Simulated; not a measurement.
# ZrIr3: response to strain

Aim: deform ZrIr3 (zz strain of +2 %) and compute stress, forces and field gradients with LAPW, PAW and all-electron datasets made for the crystal.

Method: DFT LDA, scalar-relativistic.

## Step 1: The structure to begin with

The structure is cubic, space group Pm-3m (No. 221). Conventional cell: a = 3.940 Å, b = 3.940 Å, c = 3.940 Å, α = 90.00°, β = 90.00°, γ = 90.00°. Zr (site symmetry m-3m) is surrounded by 12 Ir at 2.79 Å. Ir (site symmetry 4/mmm) has 4 Zr at 2.79 Å and 8 Ir at 2.79 Å in its first shell of neighbours.

As a file:

```
CELL_PARAMETERS angstrom
3.94000 0.00000 0.00000
0.00000 3.94000 0.00000
0.00000 0.00000 3.94000
ATOMIC_POSITIONS crystal
Zr 0.00000 0.00000 0.00000
Ir 0.00000 0.50000 0.50000
Ir 0.50000 0.00000 0.50000
Ir 0.50000 0.50000 0.00000
```

Atoms are numbered in the order of the input: Zr1, Ir2, Ir3, Ir4.

## Step 2: After the deformation

Space group Pm-3m before, P4/mmm after.

## Step 3: LAPW, all electrons

input.yaml reads:

```yaml
crystal:
  lattice:
    - [3.94, 0.0, 0.0]
    - [0.0, 3.94, 0.0]
    - [0.0, 0.0, 4.0188]
  atoms:
    - { symbol: Zr, position: [0.0, 0.0, 0.0] }
    - { symbol: Ir, position: [0.0, 0.5, 0.5] }
    - { symbol: Ir, position: [0.5, 0.0, 0.5] }
    - { symbol: Ir, position: [0.5, 0.5, 0.0] }
kpoints:
  mp_grid: { grid: [9, 9, 9] }
  band_path:
    path:
      - [0.0, 0.0, 0.0]
      - [0.0, 0.5, 0.0]
      - [0.5, 0.5, 0.0]
      - [0.0, 0.0, 0.0]
      - [0.0, 0.0, 0.5]
      - [0.0, 0.5, 0.5]
      - [0.5, 0.5, 0.5]
      - [0.0, 0.0, 0.5]
      - [0.0, 0.5, 0.0]
    npoints: 5
scf:
  occupations: { method: fermi_dirac, width: 0.03 }
hamiltonian:
  xc: lda
  pseudopotentials: { kind: all_electron, lapw: { basis_error: 0.001 } }
output:
  forces: true
  stress: true
  eigenvalues: true
```

The run is started by

```console
> dft run input.yaml --threads 1 --pin off --max-ram 4096MiB --backend cpu --events-out ev --progress --plain --runs-dir out
```

The program printed:

```text
LAPW: plane waves up to 8.349 Å⁻¹, error target 1.0e-3 eV per atom; small_component_spin mean_spin; Zr in spheres of 1.393 Å, 28 of its electrons in bands, Dirac shells []; Ir in spheres of 1.393 Å, 41 of its electrons in bands, Dirac shells []
Engine: dft
Pseudopotentials: kind: all_electron
Pseudopotential: Zr, LAPW, valence charge 28, Koelling and Harmon's equation, gaussian nucleus
Pseudopotential: Ir, LAPW, valence charge 41, Koelling and Harmon's equation, gaussian nucleus
Functional definition: SPW92
  exchange = slater_x
  correlation = pw_c
Crystal: 4 atoms, lattice volume = 62.386 Å³
Basis set: ecut = 265.58435405087766 eV, 619 PW (Γ), exchange–correlation at level 2
Bands: 91, of which v1, the nominal top of the filled ones, is band 76 counted from 1 (75 counted from 0)
Symmetry: 16 space group operations
Space group: P4/mmm (ITA 123), of the structure as read, at distance tolerance 4.0e-5 Å
k-points: 75 of 729
Non-local potential: Zr, projectors of the file, none
Non-local potential: Ir, projectors of the file, none
Initial density: superposition of atomic densities (chi_scale 0.1, normalization cell, long waves kept (reshape's long-wave potential 0.00 eV rms))
Initial wavefunctions: plane waves of lowest kinetic energy (no species holds an atomic orbital)
Functional: x = slater, c = lda
iter 1 solved again at ethr=1.71e-4 eV; its pass at ethr=1.00e-1 eV (dr2=2.58e-1 eV) is discarded
SCF iter   1: F=—  HF=-1552087.017036 eV  |F-HF|=—  |Δ(HF+E_count)|=         —  Δρ=2.24e-2  dr2=2.58e-1  ethr=1.71e-4  ⟨swp⟩=3.0  Hψ=42279  notcnv=0
preconditioner: auto → Kerker (q_TF=auto, 3.161 Å⁻¹)  [metal: Δε(μ)=0.014 eV  Ē_g=14.584 eV  σ=0.030 eV  W_gap=0.12  n_scr=28 (ndim 8)  ℏωp=28.6 eV  f_vac=0.000  D(μ)=3.04/eV (n_scr^D=26)]
SCF iter   2: F=—  HF=-1552086.654788 eV  |F-HF|=—  |Δ(HF+E_count)|=   3.62e-1  Δρ=1.61e-2  dr2=2.58e-1  ethr=1.71e-4  ⟨swp⟩=2.1  Hψ=21312  notcnv=0
SCF iter   3: F=—  HF=-1552086.554594 eV  |F-HF|=—  |Δ(HF+E_count)|=   1.00e-1  Δρ=8.86e-3  dr2=5.60e-2  ethr=1.71e-4  ⟨swp⟩=2.0  Hψ=21154  notcnv=0
SCF iter   4: F=—  HF=-1552086.541717 eV  |F-HF|=—  |Δ(HF+E_count)|=         —  Δρ=6.28e-3  dr2=3.23e-2  ethr=3.71e-5  ⟨swp⟩=2.0  Hψ=20155  notcnv=0
the basis was enlarged: its passes take 1.6 MiB over the memory plan, 1 of 1 planned eigensolver slots
SCF iter   5: F=—  HF=-1552086.535146 eV  |F-HF|=—  |Δ(HF+E_count)|=   6.57e-3  Δρ=4.56e-3  dr2=2.02e-2  ethr=2.14e-5  ⟨swp⟩=2.0  Hψ=18821  notcnv=0
SCF iter   6: F=—  HF=-1552086.531748 eV  |F-HF|=—  |Δ(HF+E_count)|=   3.40e-3  Δρ=2.22e-3  dr2=4.83e-3  ethr=1.34e-5  ⟨swp⟩=2.0  Hψ=19823  notcnv=0
SCF iter   7: F=—  HF=-1552086.531188 eV  |F-HF|=—  |Δ(HF+E_count)|=   5.60e-4  Δρ=6.95e-4  dr2=5.29e-4  ethr=3.20e-6  ⟨swp⟩=2.0  Hψ=20168  notcnv=0
SCF iter   8: F=—  HF=-1552086.531118 eV  |F-HF|=—  |Δ(HF+E_count)|=   6.99e-5  Δρ=3.61e-4  dr2=1.23e-4  ethr=3.50e-7  ⟨swp⟩=2.0  Hψ=20147  notcnv=0
SCF iter   9: F=—  HF=-1552086.531107 eV  |F-HF|=—  |Δ(HF+E_count)|=   1.07e-5  Δρ=1.38e-4  dr2=2.23e-5  ethr=8.16e-8  ⟨swp⟩=2.0  Hψ=20147  notcnv=0
SCF iter  10: F=—  HF=-1552086.531104 eV  |F-HF|=—  |Δ(HF+E_count)|=   2.91e-6  Δρ=4.45e-5  dr2=2.75e-6  ethr=1.48e-8  ⟨swp⟩=2.0  Hψ=20147  notcnv=0
SCF iter  11: F=—  HF=-1552086.531104 eV  |F-HF|=—  |Δ(HF+E_count)|=   5.21e-7  Δρ=1.64e-5  dr2=3.54e-7  ethr=1.82e-9  ⟨swp⟩=2.0  Hψ=20148  notcnv=0
SCF iter  12: F=—  HF=-1552086.531104 eV  |F-HF|=—  |Δ(HF+E_count)|=   5.82e-8  Δρ=1.28e-5  dr2=1.51e-7  ethr=2.34e-10  ⟨swp⟩=2.0  Hψ=20148  notcnv=0
SCF iter  13: F=-1552086.531103 eV  HF=-1552086.531103 eV  |F-HF|=7.61e-8  |Δ(HF+E_count)|=   9.38e-8  Δρ=6.43e-6  dr2=3.85e-8  ethr=1.00e-10  ⟨swp⟩=2.0  Hψ=20147  notcnv=0
SCF 1 converged in 13 iterations: F = -1552086.531103 eV  dr2 = 3.85e-8
NSCF: frozen V_eff on 41 k-points
SCF converged after 13 iterations
Free energy (F): -1552086.531103 eV
Harris-Foulkes:  -1552086.531103 eV  (|F-HF|=7.61e-8)
Internal energy: -1552086.523133 eV  (E = F + TS)
E sigma→0 (E₀):  -1552086.527118 eV
Entropy (-TS):   -0.007971 eV (-1.993 meV/atom)
Fermi energy:    26.627592 eV
--- Per-component energies (eV) ---
  E_band       = -12194.656004
  E_kinetic    = 1746106.264164
  E_xc         = -30607.982716
  E_electrostatic = -3267584.804581  (all electrons and nuclei)
  E_smearing   = -0.007971  (= −TS)
  E_closure    = 0.000000  (closes the sum)
  E_atoms      = -1552043.372739  (free atoms, spherical and without spin; not in F)
  Σ components = -1552086.531103   (vs F -1552086.531103, Δ=0.00e0)
  Basis errors (estimates in eV, not in F): energy 1.9e-4 per atom: plane waves 1.5e-4 (7.8e-5 summed), levels above the bands 7.7e-199, relativity 1.2e-8, radial functions 3.7e-5, core shells 8.1e-7; eigenvalues (radial functions only) 2.8e-6; not estimated: angular momenta, meshes, grids; target (lapw.basis_error) 1.0e-3; muffin-tin radii Zr 1.393 Å, Ir 1.393 Å
--- Forces (eV/Å), atoms counted from 1 ---
  atom   1  Zr    -0.00000000     0.00000000     0.00000000
  atom   2  Ir    -0.00000000     0.00000000     0.00000000
  atom   3  Ir     0.00000000     0.00000000     0.00000000
  atom   4  Ir     0.00000000     0.00000000     0.00000000
  max |Σ_I F_I| component: 1.26e-29 eV/Å
--- Stress (GPa, compression-positive) ---
      -10.617867       0.000000       0.000000
        0.000000     -10.617867       0.000000
        0.000000       0.000000     -14.637660
  P = ⅓ Tr σ = -11.9578 GPa (-119.578 kbar)
--- Band table (eV; the first three rows and the last of 75) ---
  k-point 0: bands = ["-283.7308", "-283.7308", "-283.7302", "-257.6218", "-257.6218", "-257.6202", "-257.6202", "-257.6147", "-257.6147", "-257.6089", "-257.6089", "-257.6081", "-257.5649", "-257.5637", "-257.5637", "-257.5507", "-257.5507", "-257.5398", "-141.5507", "-141.5494", "-141.5441", "-141.5441", "-141.5437", "-65.3243", "-65.2831", "-65.2818", "-29.7805", "-29.7805", "-29.7763", "-29.7501", "-29.7469", "-29.7450", "-29.7346", "-29.7346", "-29.7315", "-29.7299", "-29.7267", "-29.7267", "-29.7054", "-29.7044", "-29.7035", "-29.7035", "-29.7025", "-29.7025", "-29.7007", "-29.7007", "-29.6908", "-22.3100", "-22.3100", "-22.3018", "-22.0577", "-22.0577", "-22.0488", "-21.9271", "-21.9271", "-21.9264", "-21.3780", "0.4786", "0.4818", "0.4818", "17.6833", "20.4740", "20.5000", "20.7058", "21.0774", "21.0774", "21.0907", "24.2636", "24.4813", "24.4813", "26.4841", "26.7382", "27.8713", "28.3615", "28.3615", "28.5464", "29.3930", "29.7658", "29.7658", "30.8211", "30.9637", "32.4492", "32.4492", "32.6442", "37.2761", "37.5583", "37.5762", "37.5762", "37.7033", "39.7975", "40.1749"]
  k-point 1: bands = ["-283.7308", "-283.7308", "-283.7302", "-257.6218", "-257.6218", "-257.6202", "-257.6202", "-257.6147", "-257.6147", "-257.6089", "-257.6089", "-257.6081", "-257.5649", "-257.5637", "-257.5637", "-257.5507", "-257.5507", "-257.5398", "-141.5507", "-141.5494", "-141.5441", "-141.5441", "-141.5437", "-65.3233", "-65.2841", "-65.2818", "-29.7805", "-29.7805", "-29.7763", "-29.7500", "-29.7469", "-29.7450", "-29.7346", "-29.7346", "-29.7315", "-29.7299", "-29.7267", "-29.7267", "-29.7054", "-29.7044", "-29.7034", "-29.7034", "-29.7025", "-29.7025", "-29.7007", "-29.7007", "-29.6908", "-22.3041", "-22.3041", "-22.2946", "-22.0599", "-22.0599", "-22.0493", "-21.9442", "-21.9309", "-21.9309", "-21.3675", "0.4640", "0.4792", "0.4792", "17.8542", "20.5697", "20.6373", "20.8105", "21.1558", "21.1973", "21.1973", "24.1496", "24.5614", "24.5614", "26.3304", "26.7526", "27.5906", "27.5906", "27.6883", "28.5229", "28.5468", "30.0575", "30.0575", "30.8348", "30.9110", "32.6222", "32.6332", "32.6332", "36.0399", "37.8456", "37.8456", "38.1045", "39.1568", "39.5669", "40.3691"]
  k-point 2: bands = ["-283.7308", "-283.7308", "-283.7302", "-257.6218", "-257.6218", "-257.6202", "-257.6202", "-257.6147", "-257.6147", "-257.6089", "-257.6089", "-257.6081", "-257.5649", "-257.5637", "-257.5637", "-257.5507", "-257.5507", "-257.5398", "-141.5507", "-141.5494", "-141.5441", "-141.5441", "-141.5437", "-65.3204", "-65.2869", "-65.2818", "-29.7805", "-29.7805", "-29.7763", "-29.7498", "-29.7469", "-29.7452", "-29.7346", "-29.7346", "-29.7315", "-29.7299", "-29.7267", "-29.7267", "-29.7054", "-29.7044", "-29.7033", "-29.7033", "-29.7026", "-29.7026", "-29.7008", "-29.7008", "-29.6908", "-22.2880", "-22.2880", "-22.2731", "-22.0668", "-22.0668", "-22.0505", "-21.9905", "-21.9405", "-21.9405", "-21.3426", "0.4275", "0.4725", "0.4725", "18.3466", "20.8027", "21.0294", "21.1112", "21.3437", "21.5524", "21.5524", "23.8409", "24.7713", "24.7713", "25.9043", "26.3809", "26.3809", "26.7295", "26.9766", "27.2078", "28.5480", "29.7417", "29.7417", "30.5207", "30.5848", "32.5721", "33.5437", "33.5437", "35.0723", "38.1535", "38.1535", "38.6257", "39.7544", "40.6165", "41.1455"]
  k-point 74: bands = ["-283.7308", "-283.7308", "-283.7302", "-257.6218", "-257.6218", "-257.6202", "-257.6202", "-257.6147", "-257.6147", "-257.6089", "-257.6089", "-257.6081", "-257.5649", "-257.5637", "-257.5637", "-257.5507", "-257.5507", "-257.5398", "-141.5507", "-141.5494", "-141.5441", "-141.5441", "-141.5437", "-65.2976", "-65.2965", "-65.2948", "-29.7826", "-29.7801", "-29.7742", "-29.7483", "-29.7482", "-29.7457", "-29.7364", "-29.7327", "-29.7312", "-29.7312", "-29.7262", "-29.7262", "-29.7056", "-29.7056", "-29.7045", "-29.7022", "-29.7021", "-29.7021", "-29.7014", "-29.6997", "-29.6906", "-22.4347", "-22.2624", "-22.2476", "-22.2436", "-21.9756", "-21.9597", "-21.9333", "-21.9326", "-21.9161", "-21.3628", "0.4218", "0.4262", "0.4354", "20.1959", "20.2829", "20.2843", "21.3287", "23.5109", "23.5712", "23.7518", "24.2186", "24.3848", "24.4724", "24.8505", "25.1106", "26.1292", "26.8760", "26.8990", "27.4848", "27.9207", "28.5700", "28.5884", "30.1220", "30.2129", "30.6090", "31.6055", "31.7272", "35.5983", "35.7030", "36.0378", "38.6473", "40.1045", "40.1120", "40.1960"]
```

It took 4.3 min on 1 thread of Arm Neoverse V1, shared host; peak memory 1.1 GiB.

This run gives: pressure -11.96 GPa; no gap.

## Step 4: PAW on the default files

input.yaml reads:

```yaml
crystal:
  lattice:
    - [3.94, 0.0, 0.0]
    - [0.0, 3.94, 0.0]
    - [0.0, 0.0, 4.0188]
  atoms:
    - { symbol: Zr, position: [0.0, 0.0, 0.0] }
    - { symbol: Ir, position: [0.0, 0.5, 0.5] }
    - { symbol: Ir, position: [0.5, 0.0, 0.5] }
    - { symbol: Ir, position: [0.5, 0.5, 0.0] }
kpoints:
  mp_grid: { grid: [9, 9, 9] }
scf:
  occupations: { method: fermi_dirac, width: 0.03 }
hamiltonian:
  xc: lda
  pseudopotentials: { kind: paw }
output:
  forces: true
  stress: true
  eigenvalues: true
  efg: { contact_densities: true }
```

The run is started by

```console
> dft run input.yaml --threads 1 --pin off --max-ram 4096MiB --backend cpu --events-out ev --progress --plain --runs-dir out
```

The program printed:

```text
Zr, Ir: output.efg is read without spin–orbit coupling, which moves field gradients at and beside such atoms by some per cent and up to a factor of two; PAW files take it under magnetization.noncollinear and magnetization.spin_orbit
[... 1 set-up line as earlier in the session ...]
Pseudopotentials: kind: paw
Pseudopotential: Zr, paw, valence charge 12, recommended cutoff 420 eV (normal)
Pseudopotential: Ir, paw, valence charge 17, recommended cutoff 420 eV (normal)
[... 3 set-up lines as earlier in the session ...]
Crystal: 4 atoms, lattice volume = 62.386 Å³
Basis set: ecut = 420 eV, 1221 PW (Γ)
Bands: 38, of which v1, the nominal top of the filled ones, is band 32 counted from 1 (31 counted from 0)
[... 2 set-up lines as earlier in the session ...]
k-points: 75 of 729
Non-local potential: Zr, projectors of the file, l = 0: 3, l = 1: 2, l = 2: 2, l = 3: 2
Non-local potential: Ir, projectors of the file, l = 0: 3, l = 1: 2, l = 2: 2, l = 3: 1
PAW form: soft (Blöchl's): semilocal exchange-correlation on the pseudo side does not see the compensation charge
PAW frozen core: Zr, regenerated for the run's functional, and the local potential with it (the file was generated under x = pbe(κ = 0.804, μ = 0.2195149727645171), c = pbe(β = 0.06672455060314922))
PAW frozen core: Ir, regenerated for the run's functional, and the local potential with it (the file was generated under x = pbe(κ = 0.804, μ = 0.2195149727645171), c = pbe(β = 0.06672455060314922))
PAW one-centre angular grid: Zr, 590 points (default); XC on 64 Gauss nodes
PAW one-centre angular grid: Ir, 590 points (default); XC on 64 Gauss nodes
Initial density: superposition of atomic densities (neutral atoms: chi_scale 0, normalization atom), corrected by the library's trained network
Initial wavefunctions: pseudopotential atomic-orbital guess
[... 1 set-up line as earlier in the session ...]
SCF iter   1: F=—  HF=-39070.571242 eV  |F-HF|=—  |Δ(HF+E_count)|=         —  Δρ=6.94e-3  dr2=2.03e-2  ethr=1.77e-3  ⟨swp⟩=5.7  Hψ=9223  notcnv=0  defer=11
preconditioner: auto → Kerker (q_TF=auto, 2.733 Å⁻¹)  [metal: Δε(μ)=0.006 eV  Ē_g=9.573 eV  σ=0.030 eV  W_gap=0.05  n_scr=18 (ndim 8)  ℏωp=28.6 eV  f_vac=0.000  D(μ)=2.89/eV (n_scr^D=26)]
SCF iter   2: F=—  HF=-39070.570362 eV  |F-HF|=—  |Δ(HF+E_count)|=   8.80e-4  Δρ=3.64e-3  dr2=5.56e-3  ethr=3.22e-5  ⟨swp⟩=1.8  Hψ=4097  notcnv=0  defer=55
SCF iter   3: F=—  HF=-39070.569626 eV  |F-HF|=—  |Δ(HF+E_count)|=   7.36e-4  Δρ=3.95e-4  dr2=9.64e-5  ethr=8.82e-6  ⟨swp⟩=2.2  Hψ=3447  notcnv=0  defer=55
SCF iter   4: F=—  HF=-39070.569611 eV  |F-HF|=—  |Δ(HF+E_count)|=   1.52e-5  Δρ=6.97e-5  dr2=3.52e-6  ethr=1.53e-7  ⟨swp⟩=2.2  Hψ=3698  notcnv=0  defer=55
SCF iter   5: F=—  HF=-39070.569610 eV  |F-HF|=—  |Δ(HF+E_count)|=   8.07e-7  Δρ=1.79e-5  dr2=3.07e-7  ethr=5.58e-9  ⟨swp⟩=2.0  Hψ=3877  notcnv=0  defer=55
SCF iter   6: F=-39070.569610 eV  HF=-39070.569610 eV  |F-HF|=4.76e-9  |Δ(HF+E_count)|=   8.54e-8  Δρ=3.91e-6  dr2=1.04e-8  ethr=1.59e-10  ⟨swp⟩=7.6  Hψ=10935  notcnv=0
SCF 1 converged in 6 iterations: F = -39070.569610 eV  dr2 = 1.04e-8
SCF converged after 6 iterations
Free energy (F): -39070.569610 eV
Harris-Foulkes:  -39070.569610 eV  (|F-HF|=4.76e-9)
Internal energy: -39070.561643 eV  (E = F + TS)
E sigma→0 (E₀):  -39070.565627 eV
Entropy (-TS):   -0.007967 eV (-1.992 meV/atom)
Fermi energy:    21.762881 eV
--- Per-component energies (eV) ---
  E_band       = -407.204891
  E_kinetic    = 2205.537610
  E_local      = -4145.212790  (includes V_loc(G=0)·N_el)
  E_nonlocal   = 322.680631
  E_hartree    = 1550.218314
  E_xc         = -961.478887
  E_vxc        = -1092.533140  (∫ρ·V_xc dr)
  E_paw        = -29708.640875  (= ΣΔE_a)
  E_vpaw       = -798.114086  (= ΣTr[D̂ρ^β])
  E_aug_tail   = 0.000169  (compensation charges beyond the density's cutoff)
  E_ewald      = -8335.271023
  E_core_change = 1.605207  (= ΣΔE_core)
  E_smearing   = -0.007967  (= −TS)
  E_closure    = 0.000000  (closes the sum)
  Σ components = -39070.569610   (vs F -39070.569610, Δ=0.00e0)
--- Forces (eV/Å), atoms counted from 1 ---
  atom   1  Zr     0.00000000    -0.00000000     0.00000000
  atom   2  Ir     0.00000000     0.00000000     0.00000000
  atom   3  Ir     0.00000000    -0.00000000     0.00000000
  atom   4  Ir     0.00000000     0.00000000     0.00000000
  max |Σ_I F_I| component: 1.81e-28 eV/Å
--- Stress (GPa, compression-positive) ---
      -10.640863       0.000000       0.000000
        0.000000     -10.640863       0.000000
        0.000000       0.000000     -14.660394
  P = ⅓ Tr σ = -11.9807 GPa (-119.807 kbar)
--- PAW observables at the nuclei: V_zz in 10²¹ V/m², potentials from the cell's mean, atoms counted from 1 ---
  atom   1  Zr V_zz =    +0.025619   η = 0.0000   by run symmetry: allowed
            electrostatic potential = -5940.397491 V   contact ρ = 488388.904370 e/Å³
  atom   2  Ir V_zz =    -1.309195   η = 0.9591   by run symmetry: allowed
            electrostatic potential = -15794.239741 V   contact ρ = 11123804.709496 e/Å³
  atom   3  Ir V_zz =    -1.309195   η = 0.9591   by run symmetry: allowed
            electrostatic potential = -15794.239741 V   contact ρ = 11123804.709496 e/Å³
  atom   4  Ir V_zz =    -3.250730   η = 0.0000   by run symmetry: allowed
            electrostatic potential = -15794.246096 V   contact ρ = 11123806.954068 e/Å³
--- Band table (eV; the first three rows and the last of 75) ---
  k-point 0: bands = ["-70.1963", "-70.1551", "-70.1539", "-27.1803", "-27.1803", "-27.1717", "-26.9273", "-26.9273", "-26.9180", "-26.7971", "-26.7971", "-26.7960", "-26.2516", "-4.3930", "-4.3898", "-4.3898", "12.8141", "15.6086", "15.6345", "15.8415", "16.2120", "16.2120", "16.2252", "19.3978", "19.6158", "19.6158", "21.6196", "21.8738", "23.0063", "23.4953", "23.4953", "23.6803", "24.5293", "24.9020", "24.9020", "25.9550", "26.0975", "27.5824"]
  k-point 1: bands = ["-70.1953", "-70.1561", "-70.1539", "-27.1744", "-27.1744", "-27.1644", "-26.9295", "-26.9295", "-26.9185", "-26.8139", "-26.8009", "-26.8009", "-26.2409", "-4.4075", "-4.3924", "-4.3924", "12.9851", "15.7042", "15.7718", "15.9461", "16.2903", "16.3319", "16.3319", "19.2839", "19.6959", "19.6959", "21.4659", "21.8881", "22.7248", "22.7248", "22.8233", "23.6585", "23.6807", "25.1929", "25.1929", "25.9686", "26.0450", "27.7554"]
  k-point 2: bands = ["-70.1924", "-70.1589", "-70.1539", "-27.1583", "-27.1583", "-27.1429", "-26.9364", "-26.9364", "-26.9197", "-26.8603", "-26.8104", "-26.8104", "-26.2160", "-4.4441", "-4.3990", "-4.3990", "13.4778", "15.9372", "16.1639", "16.2467", "16.4782", "16.6868", "16.6868", "18.9754", "19.9060", "19.9060", "21.0398", "21.5150", "21.5150", "21.8652", "22.1116", "22.3428", "23.6819", "24.8764", "24.8764", "25.6546", "25.7186", "27.7056"]
  k-point 74: bands = ["-70.1696", "-70.1686", "-70.1668", "-27.3051", "-27.1319", "-27.1171", "-27.1131", "-26.8460", "-26.8304", "-26.8026", "-26.8019", "-26.7854", "-26.2362", "-4.4497", "-4.4453", "-4.4361", "15.3291", "15.4162", "15.4176", "16.4643", "18.6451", "18.7054", "18.8858", "19.3533", "19.5195", "19.6070", "19.9855", "20.2459", "21.2646", "22.0104", "22.0335", "22.6198", "23.0548", "23.7046", "23.7231", "25.2558", "25.3466", "25.7431"]
```

Wall time 12 s (1 thread of Arm Neoverse V1, shared host); peak memory 0.48 GiB.

Read from it: pressure -11.98 GPa; no gap; Vzz Zr1 0.03 (η = 0.00), Ir2 -1.31 (η = 0.96), Ir4 -3.25 (η = 0.00) (10²¹ V/m²).

(Part 1 of 2 ends here.)
